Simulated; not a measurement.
**C2H5FGe: inputs that go wrong**

Aim: try 3 inputs for C2H5FGe as typed, read how each ends, and find what has to change.

Program: an electronic-structure code, Gaussian basis. Level of theory: the settings change from run to run. These are calculated values, not measurements.

### 1 The geometry

An earlier PBE0-D4 in a triple-zeta def2 set relaxation fixed the geometry.

SMILES `C=[C](F)[GeH3]`, 9 atoms, charge 0, spin multiplicity 1.

Atoms are counted from 1 here; the program's logs count them from 0.

Bond lengths: C1–C2 1.322 Å, C1–H5 1.084 Å, C1–H6 1.081 Å, C2–F3 1.351 Å, C2–Ge4 1.954 Å, Ge4–H7 1.535 Å, Ge4–H8 1.535 Å, Ge4–H9 1.534 Å. Angles: C2–C1–H5 121.4°, C2–C1–H6 119.8°, H5–C1–H6 118.8°, C1–C2–F3 119.4°, C1–C2–Ge4 126.8°, F3–C2–Ge4 113.8°, C2–Ge4–H7 109.3°, C2–Ge4–H8 109.3°, C2–Ge4–H9 107.6°, H7–Ge4–H8 109.4°, H7–Ge4–H9 110.5°, H8–Ge4–H9 110.6°.

Geometry (Å):

```xyz
9
charge 0, multiplicity 1
C     0.6371    1.3924   -0.4951
C     0.5600    0.0740   -0.4437
F     1.4362   -0.6693   -1.1540
Ge   -0.7240   -0.9837    0.5804
H     1.3890    1.8921   -1.0957
H    -0.0609    1.9941    0.0710
H    -1.5388   -1.8619   -0.3789
H     0.0312   -1.8779    1.5733
H    -1.6414   -0.0063    1.3259
```

### 2 Attempt 1

in.yaml reads:

```yaml
crystal:
  periodic: [false, false, false]
  atoms:
    - {symbol: C, position_ang: [0.382230, 0.835453, -0.297047]}
    - {symbol: C, position_ang: [0.336020, 0.044383, -0.266241]}
    - {symbol: F, position_ang: [0.861694, -0.468484, -0.692421]}
    - {symbol: Ge, position_ang: [-0.506796, -0.590221, 0.406305]}
    - {symbol: H, position_ang: [0.972299, 1.324475, -0.767008]}
    - {symbol: H, position_ang: [-0.042600, 1.196466, 0.049711]}
    - {symbol: H, position_ang: [-0.923297, -1.303334, -0.265255]}
    - {symbol: H, position_ang: [0.021842, -1.314519, 0.943957]}
    - {symbol: H, position_ang: [-0.984816, -0.003754, 0.795538]}
basis:
  gaussian: {orbitals: aug-cc-pVTZ, point_charges: [{charge: 2.00, position_ang: [6.096, 0.629, -0.866]}]}
total_charge: 1
magnetization: {spin_polarized: true, initial_magnetization: 1}
hamiltonian: {xc: {name: B3LYP5}}
output: {forces: true}
```

Launch:

```sh
> dft run in.yaml --threads 4 --pin off --events-out ev --progress --plain --max-ram 10444MiB
```

Output, cut to the lines that bear on the results:

```text
Functional definition: B3LYP5
  name "B3LYP5"
  cite "Stephens, Devlin, Chabalowski & Frisch, J. Phys. Chem. 98, 11623 (1994) doi:10.1021/j100096a001"
  cite "Becke, Phys. Rev. A 38, 3098 (1988) doi:10.1103/PhysRevA.38.3098"
  cite "Lee, Yang & Parr, Phys. Rev. B 37, 785 (1988) doi:10.1103/PhysRevB.37.785"
  cite "Vosko, Wilk & Nusair, Can. J. Phys. 58, 1200 (1980) doi:10.1139/p80-159"
[...]
1412 factors; their error is unknown
[...]
mean field -61277.27477219 eV, -2251.8983126494 hartree, gradient 1.8e-5 eV, S^2 0.751661; 0 other end points of the search recorded, 0 dependent functions left out
[...]
reference -61277.27500178 eV, -2251.8983210867 hartree; 29, 28 occupied and 283, 284 virtual orbitals, 1412 factors
Total energy: -61277.27500178 eV, -2251.8983210867 hartree
Atom 0 at     0.382230     0.835453    -0.297047 Å, force    31.163157   141.438938   -23.862875 eV/Å
Atom 1 at     0.336020     0.044383    -0.266241 Å, force   -27.749030   -61.791819    21.459728 eV/Å
Atom 2 at     0.861694    -0.468484    -0.692421 Å, force    78.391133   -84.281231   -63.674694 eV/Å
Atom 3 at    -0.506796    -0.590221     0.406305 Å, force   -17.154610   -49.819889    11.119151 eV/Å
Atom 4 at     0.972299     1.324475    -0.767008 Å, force     6.803152     6.255819    -5.558626 eV/Å
Atom 5 at    -0.042600     1.196466     0.049711 Å, force   -36.176478    36.509897    29.488367 eV/Å
Atom 6 at    -0.923297    -1.303334    -0.265255 Å, force   -10.897755   -16.870303   -16.933551 eV/Å
Atom 7 at     0.021842    -1.314519     0.943957 Å, force    14.900997   -19.196007    15.461353 eV/Å
Atom 8 at    -0.984816    -0.003754     0.795538 Å, force   -40.028144    47.671387    32.580274 eV/Å
Dipole moment:     0.058054     0.158892    -0.143424 e Å
```

It took 15 s on 4 threads of Arm Neoverse V1, shared host; peak memory 1.3 GiB.

Diagnosis: It ended without an error, which proves nothing about the input. The geometry is squeezed well below its size. The shortest distance is 0.66 Å (C1–H6), against 1.08 Å in the relaxed molecule. It also asks for charge 1 and multiplicity 2, another species or state than the molecule above. Its energy is no property of the relaxed molecule. Cure: use the relaxed coordinates, and remove the point charge, and set charge and spin to those of the species named.

### 3 Attempt 2

in.yaml reads:

```yaml
crystal:
  periodic: [false, false, false]
  atoms:
    - {symbol: C, position_ang: [0.637050, 1.392422, -0.495079]}
    - {symbol: C, position_ang: [0.560034, 0.073972, -0.443736]}
    - {symbol: F, position_ang: [1.436157, -0.669263, -1.154034]}
    - {symbol: Ge, position_ang: [-0.723995, -0.983702, 0.580435]}
    - {symbol: H, position_ang: [1.388998, 1.892107, -1.095725]}
    - {symbol: H, position_ang: [-0.060857, 1.994110, 0.071016]}
    - {symbol: H, position_ang: [-1.538829, -1.861905, -0.378935]}
    - {symbol: H, position_ang: [0.031203, -1.877885, 1.573261]}
    - {symbol: H, position_ang: [-1.641361, -0.006256, 1.325897]}
basis:
  gaussian: {orbitals: cc-pVTZ-rifit}
hamiltonian: {xc: {name: r2SCAN0}}
accuracy: high
scf: {lower_state_search: off}
```

Same command.

Output:

```text
Functional definition: r2SCAN0
  name "r2SCAN0"
  cite "Bursch, Neugebauer, Ehlert & Grimme, J. Chem. Phys. 156, 134105 (2022) doi:10.1063/5.0086040"
  cite "Furness, Kaplan, Ning, Perdew & Sun, J. Phys. Chem. Lett. 11, 8208 (2020) doi:10.1021/acs.jpclett.0c02405"
  cite "Furness, Kaplan, Ning, Perdew & Sun, J. Phys. Chem. Lett. 11, 9248 (2020) doi:10.1021/acs.jpclett.0c03077"
  parent r2scan
  parameter a = 0.25
  parameter k0 = 0.174
  parameter k1 = 0.065
  parameter a1 = 4.9479
  exchange = (1 - a)*r2scan_x(k0 = k0, k1 = k1, a1 = a1) + a*exact_x
  correlation = r2scan_c
these checks for a lower state are left out or cut short: stability, starts, cluster_reference, orbital_swaps, neighbouring_geometries, increment
Error: with its integrals the run needs 14.00 GiB of memory, and 10.19 GiB are given
refused for memory
```

It took 1.9 s on 4 threads of Arm Neoverse V1, shared host; peak memory 0.4 GiB.

Diagnosis: The program refused the input. The set cc-pVTZ-rifit is made for fitting, not for orbitals. The message speaks of memory, but more memory would only let a meaningless calculation run. To mend it, name an orbital basis such as cc-pVTZ, and keep the fitting set for the fitting key.

### 4 Attempt 3

in.yaml reads:

```yaml
crystal:
  periodic: [false, false, false]
  atoms:
    - {symbol: C, position_ang: [0.447007, 0.979526, -0.419430]}
    - {symbol: C, position_ang: [0.428597, -0.118458, -0.342442]}
    - {symbol: F, position_ang: [0.877742, -0.496272, -0.610354]}
    - {symbol: Ge, position_ang: [-0.493526, -0.472195, 0.306485]}
    - {symbol: H, position_ang: [0.760796, 1.545032, -0.500838]}
    - {symbol: H, position_ang: [0.086842, 1.064985, 0.065920]}
    - {symbol: H, position_ang: [-1.022350, -1.386603, -0.539846]}
    - {symbol: H, position_ang: [0.119482, -1.397583, 1.185512]}
    - {symbol: H, position_ang: [-0.930755, -0.000843, 0.781009]}
basis:
  gaussian: {orbitals: def2-mTZVPP}
magnetization: {spin_polarized: true, initial_magnetization: 2}
hamiltonian: {xc: {name: PBE-QIDH}}
```

Launched as before.

Output, cut to the lines that bear on the results:

```text
Functional definition: PBE-QIDH
  name "PBE-QIDH"
  cite "Brémond, Sancho-García, Pérez-Jiménez & Adamo, J. Chem. Phys. 141, 031101 (2014) doi:10.1063/1.4890314"
  cite "Perdew, Burke & Ernzerhof, Phys. Rev. Lett. 77, 3865 (1996) doi:10.1103/PhysRevLett.77.3865"
[...]
1128 factors; integrals over basis functions are off by at most 8.6e-4 eV
[...]
mean field -61218.62520340 eV, -2249.7429807505 hartree, gradient 1.6e-6 eV, S^2 2.006695; 5 other end points of the search recorded, 0 dependent functions left out
12 core orbitals not correlated: weight in the atoms' cores, before any rotation towards them, 0.999 or more for the frozen orbitals, at most 0.001 for the correlated occupied ones
reference -61218.62521477 eV, -2249.7429811683 hartree; 18, 16 occupied and 93, 95 virtual orbitals, 1128 factors
second order -22.29845796 eV of doubles, -0.00000000 eV of singles
Total energy: -61226.05803409 eV, -2250.0161322402 hartree
```

Run time: 8.5 s. Hardware: 4 threads of Arm Neoverse V1, shared host; peak memory 0.42 GiB.

Diagnosis: It ended without an error, which proves nothing about the input. The geometry is squeezed well below its size. The shortest distance is 0.61 Å (C1–H6), against 1.08 Å in the relaxed molecule. It also asks for charge 0 and multiplicity 3, another species or state than the molecule above. Its coordinates are also moved off the relaxed structure (shortest distance 0.61 Å, against 1.08 Å), and have to be restored too. Its energy is no property of the relaxed molecule. To mend it, use the relaxed coordinates, and set charge and spin to those of the species named.

### 5 How the tries ended

```
attempt                  level      ended                                                        cause   time
      1     B3LYP5/aug-cc-pVTZ  converged                 the geometry is squeezed well below its size   15 s
      2  r2SCAN0/cc-pVTZ-rifit    refused  the set cc-pVTZ-rifit is made for fitting, not for orbitals  1.9 s
      3   PBE-QIDH/def2-mTZVPP  converged                 the geometry is squeezed well below its size  8.5 s
```

2 converged, 1 refused. A refusal costs next to no computing time. The dangerous case is the input that converges on a wrong geometry, charge, spin, basis or grid: often only a look at the input shows it.
